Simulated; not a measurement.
## ZnCdO2: equation of state with r2SCAN

Crystal: ZnCdO2.

```
Cd Zn O
1.0
     3.44643    0.00000    0.00000
    -1.72322    2.98470    0.00000
     0.00000    0.00000    5.70527
Cd Zn O
1 1 2
Direct
  0.66667 0.33333 0.49044
  0.00000 0.00000 0.99694
  0.00000 0.00000 0.65063
  0.66667 0.33333 0.09799
```

The cell comes from a database or a generator and needn't be the stable form of this composition.

| Item | Value |
| --- | --- |
| Program | unnamed code |
| Task | equation of state |
| Functional | r2SCAN |
| Potentials or basis | all-electron LAPW, scalar-relativistic |
| Basis error allowed | 0.002 eV/atom |
| k mesh | 9 × 9 × 5 |
| Occupations | fermi-dirac, width 0.05 eV |
| Spin | no spin polarisation |

```
Equilibrium volume                        : 13.92 Å³/atom
Bulk modulus at fixed shape and positions : 127 GPa
Pressure derivative of the bulk modulus   : 4.6
```

Energy against volume, from the lowest point:
```csv
volume (Å³/atom),energy (meV/atom)
13.792,0.00
14.085,0.26
14.378,5.13
14.672,14.09
14.965,26.72
15.259,42.58
15.552,61.33
```

All runs of the series together: 5.4 min on 2 threads of Arm Neoverse V2, on a shared host.

Caveat: the cell was scaled at fixed shape and fractional positions, which overstates the stiffness of a crystal with free parameters, most of all of layers and chains.
